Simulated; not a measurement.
# ScPd: response to strain

Aim: deform ScPd (zz strain of +1 %) and compute stress, forces and field gradients with LAPW, PAW and all-electron datasets made for the crystal.

Computed with an electronic-structure code (DFT PBEsol, scalar-relativistic, unless a step's input says otherwise).

## (1) The structure to begin with

Symmetry: Pm-3m, No. 221, cubic system. The conventional cell has a = 3.283 Å, b = 3.283 Å, c = 3.283 Å, α = 90.00°, β = 90.00°, γ = 90.00°. Sc (site symmetry m-3m) has 8 Pd at 2.84 Å as nearest neighbours. Pd (site symmetry m-3m) has 8 Sc at 2.84 Å as nearest neighbours.

Structure file:

```cif
data_structure
_symmetry_space_group_name_H-M 'P 1'
_symmetry_Int_Tables_number 1
_cell_length_a 3.2830
_cell_length_b 3.2830
_cell_length_c 3.2830
_cell_angle_alpha 90.000
_cell_angle_beta 90.000
_cell_angle_gamma 90.000
_cell_volume 35.38
loop_
_atom_site_label
_atom_site_type_symbol
_atom_site_fract_x
_atom_site_fract_y
_atom_site_fract_z
_atom_site_occupancy
Sc1 Sc 0.50000 0.50000 0.50000 1
Pd1 Pd 0.00000 0.00000 0.00000 1
```

Atoms are numbered in the order of the input: Sc1, Pd2.

## (2) The deformed structure

Space group Pm-3m before, P4/mmm after.

## (3) LAPW, all electrons

input.yaml

```yaml
crystal:
  lattice:
    - [3.283, 0.0, 0.0]
    - [0.0, 3.283, 0.0]
    - [0.0, 0.0, 3.31583]
  atoms:
    - { symbol: Sc, position: [0.5, 0.5, 0.5] }
    - { symbol: Pd, position: [0.0, 0.0, 0.0] }
kpoints:
  mp_grid: { grid: [12, 12, 12] }
  band_path:
    path:
      - [0.0, 0.0, 0.0]
      - [0.0, 0.5, 0.0]
      - [0.5, 0.5, 0.0]
      - [0.0, 0.0, 0.0]
      - [0.0, 0.0, 0.5]
      - [0.0, 0.5, 0.5]
      - [0.5, 0.5, 0.5]
      - [0.0, 0.0, 0.5]
      - [0.0, 0.5, 0.0]
    npoints: 5
scf:
  occupations: { method: fermi_dirac, width: 0.05 }
hamiltonian:
  xc: pbesol
  pseudopotentials: { kind: all_electron, lapw: { basis_error: 0.00025 } }
output:
  forces: true
  stress: true
  eigenvalues: true
```

Command:

```console
> dft run input.yaml --threads 1 --pin off --max-ram 3072MiB --backend cpu --events-out ev --progress --plain --runs-dir out
```

The program printed, shortened:

```text
LAPW: plane waves up to 8.378 Å⁻¹, error target 2.5e-4 eV per atom; small_component_spin mean_spin; Sc in spheres of 1.390 Å, 17 of its electrons in bands, Dirac shells []; Pd in spheres of 1.462 Å, 28 of its electrons in bands, Dirac shells []
[...]
Pseudopotentials: kind: all_electron
Pseudopotential: Sc, LAPW, valence charge 17, Koelling and Harmon's equation, gaussian nucleus
Pseudopotential: Pd, LAPW, valence charge 28, Koelling and Harmon's equation, gaussian nucleus
Functional definition: PBEsol
[...]
Crystal: 2 atoms, lattice volume = 35.738 Å³
Basis set: ecut = 267.3963757024022 eV, 365 PW (Γ), exchange–correlation at level 2
Bands: 27, of which v1, the nominal top of the filled ones, is band 23 counted from 1 (22 counted from 0)
Symmetry: 16 space group operations
Space group: P4/mmm (ITA 123), of the structure as read, at distance tolerance 3.3e-5 Å
k-points: 196 of 1728
[...]
SCF iter   1: F=—  HF=-158017.453822 eV  |F-HF|=—  |Δ(HF+E_count)|=         —  Δρ=1.20e-1  dr2=9.40e0  ethr=2.09e-2  ⟨swp⟩=2.0  Hψ=33133  notcnv=0
[...]
the basis was enlarged: its passes take 100.1 KiB over the memory plan, 1 of 1 planned eigensolver slots
[...]
SCF iter  12: F=-158013.408757 eV  HF=-158013.408757 eV  |F-HF|=4.28e-8  |Δ(HF+E_count)|=   1.89e-8  Δρ=6.41e-6  dr2=1.43e-8  ethr=6.37e-10  ⟨swp⟩=2.0  Hψ=16065  notcnv=0
[...]
NSCF: frozen V_eff on 41 k-points
SCF converged after 12 iterations
Free energy (F): -158013.408757 eV
[...]
E sigma→0 (E₀):  -158013.402785 eV
Entropy (-TS):   -0.011944 eV (-5.972 meV/atom)
Fermi energy:    16.075723 eV
[...]
--- Forces (eV/Å), atoms counted from 1 ---
  atom   1  Sc    -0.00000000    -0.00000000     0.00000000
  atom   2  Pd     0.00000000     0.00000000     0.00000000
[...]
--- Stress (GPa, compression-positive) ---
       -2.577827       0.000000       0.000000
        0.000000      -2.577827       0.000000
        0.000000       0.000000      -3.287085
  P = ⅓ Tr σ = -2.8142 GPa (-28.142 kbar)
--- Band table (eV; the first three rows and the last of 196) ---
[...]
```

It took 66 s on 1 thread of Intel Xeon Platinum 8375C at 2.90GHz (Ice Lake), shared host; peak memory 0.84 GiB.

In short: pressure -2.81 GPa; no gap.

## (4) Frozen-core PAW

input.yaml

```yaml
crystal:
  lattice:
    - [3.283, 0.0, 0.0]
    - [0.0, 3.283, 0.0]
    - [0.0, 0.0, 3.31583]
  atoms:
    - { symbol: Sc, position: [0.5, 0.5, 0.5] }
    - { symbol: Pd, position: [0.0, 0.0, 0.0] }
kpoints:
  mp_grid: { grid: [12, 12, 12] }
scf:
  occupations: { method: fermi_dirac, width: 0.05 }
hamiltonian:
  xc: pbesol
  pseudopotentials: { kind: paw }
output:
  forces: true
  stress: true
  eigenvalues: true
  efg: { contact_densities: true }
```

Command:

```console
> dft run input.yaml --threads 1 --pin off --max-ram 3072MiB --backend cpu --events-out ev --progress --plain --runs-dir out
```

The program printed, shortened:

```text
Pd: output.efg is read without spin–orbit coupling, which moves field gradients at and beside such atoms by some per cent and up to a factor of two; PAW files take it under magnetization.noncollinear and magnetization.spin_orbit
[...]
Pseudopotentials: kind: paw
Pseudopotential: Sc, paw, valence charge 11, recommended cutoff 420 eV (normal)
Pseudopotential: Pd, paw, valence charge 18, recommended cutoff 420 eV (normal)
[... 1 set-up line as earlier in the session ...]
[...]
Crystal: 2 atoms, lattice volume = 35.738 Å³
Basis set: ecut = 420 eV, 739 PW (Γ), exchange–correlation on 48×48×48 points (8 copies of the dense FFT grid, shifted against one another)
Bands: 19, of which v1, the nominal top of the filled ones, is band 15 counted from 1 (14 counted from 0)
[... 2 set-up lines as earlier in the session ...]
k-points: 196 of 1728
[...]
  atom   1  Sc     0.00000000    -0.00000000     0.00000000
  atom   2  Pd    -0.00000000    -0.00000000     0.00000000
[...]
--- Stress (GPa, compression-positive) ---
       -2.573629       0.000000       0.000000
        0.000000      -2.573629       0.000000
        0.000000       0.000000      -3.282408
  P = ⅓ Tr σ = -2.8099 GPa (-28.099 kbar)
--- PAW observables at the nuclei: V_zz in 10²¹ V/m², potentials from the cell's mean, atoms counted from 1 ---
  atom   1  Sc V_zz =    -0.046922   η = 0.0000   by run symmetry: allowed
            electrostatic potential = -2374.413570 V   contact ρ = 48431.793939 e/Å³
  atom   2  Pd V_zz =    +0.153834   η = 0.0000   by run symmetry: allowed
            electrostatic potential = -7249.402802 V   contact ρ = 864384.829150 e/Å³
--- Band table (eV; the first three rows and the last of 196) ---
  k-point 0: bands = ["-69.6509", "-35.3833", "-35.3790", "-35.3790", "-34.4948", "-13.1132", "-13.1055", "-13.1055", "8.4090", "10.5260", "10.5330", "12.3323", "12.3323", "12.3734", "16.2945", "16.3569", "18.4069", "18.4069", "18.4133"]
[...]
```

Wall time 6.4 s (1 thread of Intel Xeon Platinum 8375C at 2.90GHz (Ice Lake), shared host); peak memory 0.48 GiB.

This run gives: pressure -2.81 GPa; no gap; Vzz Sc1 -0.05 (η = 0.00), Pd2 0.15 (η = 0.00) (10²¹ V/m²).

## (5) Datasets made for this crystal

Changes to input.yaml since step 4:

```diff
@@ -14,3 +14,3 @@
   xc: pbesol
-  pseudopotentials: { kind: paw }
+  pseudopotentials: { kind: all_electron, datasets: crystal }
 output:
```

Command:

```console
> dft run input.yaml --threads 1 --pin off --max-ram 3072MiB --backend cpu --events-out ev --progress --plain --runs-dir out
```

The program printed, shortened:

```text
[...]
band count auto-derived: 21 (N_el = 29.0; filled up to band 15; 19 by the electrons, moments and atoms)
Pd: output.efg is read without spin–orbit coupling, which moves field gradients at and beside such atoms by some per cent and up to a factor of two; PAW files take it under magnetization.noncollinear and magnetization.spin_orbit
[...]
[... 1 set-up line as earlier in the session ...]
Pseudopotential: Sc, paw, valence charge 11, recommended cutoff 260 eV (normal), Koelling and Harmon's equation, gaussian nucleus
Pseudopotential: Pd, paw, valence charge 18, recommended cutoff 260 eV (normal), Koelling and Harmon's equation, gaussian nucleus
[... 1 set-up line as earlier in the session ...]
[...]
Crystal: 2 atoms, lattice volume = 35.738 Å³
Basis set: ecut = 260 eV, 341 PW (Γ), exchange–correlation on 36×36×36 points (8 copies of the dense FFT grid, shifted against one another)
[...]
  atom   1  Sc     0.00000000     0.00000000     0.00000000
  atom   2  Pd    -0.00000000     0.00000000     0.00000000
[...]
--- Stress (GPa, compression-positive) ---
       -2.577418       0.000000       0.000000
        0.000000      -2.577418       0.000000
        0.000000       0.000000      -3.286387
  P = ⅓ Tr σ = -2.8137 GPa (-28.137 kbar)
--- PAW observables at the nuclei: V_zz in 10²¹ V/m², potentials from the cell's mean, atoms counted from 1 ---
  atom   1  Sc V_zz =    -0.046696   η = 0.0000   by run symmetry: allowed
            electrostatic potential = -2372.976287 V   contact ρ = 48477.160881 e/Å³
  atom   2  Pd V_zz =    +0.151277   η = 0.0000   by run symmetry: allowed
            electrostatic potential = -7247.614917 V   contact ρ = 864387.040387 e/Å³
--- Band table (eV; the first three rows and the last of 196) ---
  k-point 0: bands = ["-68.7278", "-34.4644", "-34.4603", "-34.4603", "-33.5863", "-12.2026", "-12.1949", "-12.1949", "9.3189", "11.4340", "11.4409", "13.2425", "13.2425", "13.2836", "17.2051", "17.2675", "19.3165", "19.3165", "19.3228"]
[...]
```

Run time: 25 s. Hardware: 1 thread of Intel Xeon Platinum 8375C at 2.90GHz (Ice Lake), shared host; peak memory 0.71 GiB.

Read from it: pressure -2.81 GPa; no gap; Vzz Sc1 -0.05 (η = 0.00), Pd2 0.15 (η = 0.00) (10²¹ V/m²).

## (6) Stress and forces compared

Stress (GPa, compression positive):

| method | xx | yy | zz | yz | xz | xy |
| --- | --- | --- | --- | --- | --- | --- |
| LAPW | -2.58 | -2.58 | -3.29 | 0.00 | 0.00 | 0.00 |
| PAW | -2.57 | -2.57 | -3.28 | 0.00 | 0.00 | 0.00 |
| crystal datasets | -2.58 | -2.58 | -3.29 | 0.00 | 0.00 | 0.00 |

| method | pressure (GPa) | Vzz Sc1 (10²¹ V/m²) | Vzz Pd2 (10²¹ V/m²) | SCF cycles, all passes |
| --- | --- | --- | --- | --- |
| LAPW | -2.81 | – | – | 12 |
| PAW | -2.81 | -0.05 | 0.15 | 6 |
| crystal datasets | -2.81 | -0.05 | 0.15 | 9 |

## (7) What came out

| quantity | value |
| --- | --- |
| pressure | LAPW -2.81, PAW -2.81, crystal datasets -2.81 GPa |
| largest shear or deviatoric stress (LAPW) | 0.47 GPa |

In words: The largest part of the stress beyond the pressure is 0.47 GPa in size, in the zz component; the atoms are carried along and not relaxed. No run of the undeformed cell stands beside it, so the pressure holds what the given cell had before the change. PAW: stress within 0.01 GPa of LAPW. Crystal datasets: stress within 0.01 GPa of LAPW.
